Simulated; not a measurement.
The system is ZrB.

```
Zr B
1.0
     0.00000    2.32500    2.32500
     2.32500    0.00000    2.32500
     2.32500    2.32500    0.00000
Zr B
1 1
Direct
  0.00000 0.00000 0.00000
  0.50000 0.50000 0.50000
```

Base run:

- Program: an electronic-structure code
- Functional: PBE
- Potentials or basis: built-in PAW
- Cutoff: 420 eV (not typed: the program's choice for these potentials)
- k mesh: 10 × 10 × 10
- Occupations: fermi-dirac, width 0.05 eV
- Spin: no spin polarisation

Its results: band gap on the k mesh none (metal or under the smearing width); pressure 34.6 GPa.

**Question.** The run is repeated on the same cell with these changes: functional from PBE to PBEsol; k mesh from 10 × 10 × 10 to 8 × 8 × 8. What comes out?

**Answer.** Band gap on the k mesh none (metal or under the smearing width); pressure 29.6 GPa.

Several settings changed at once, so the effect can't be laid on one alone.

Caveats: the pressure on the cell as given is tens of GPa; the PAW data sets come from PBE, with cores solved anew for the run's functional, which leaves a small shift of forces and pressure (some runs).

Time and hardware: of two timed runs behind this (inputs of 2 atoms), the shorter took 0.82 s of wall time and the longer 1.1 s, on 2 threads of Intel Xeon Platinum 8488C (Sapphire Rapids). Among them: PBE band structure, 1.1 s. The hosts were shared, and the program was a development build.
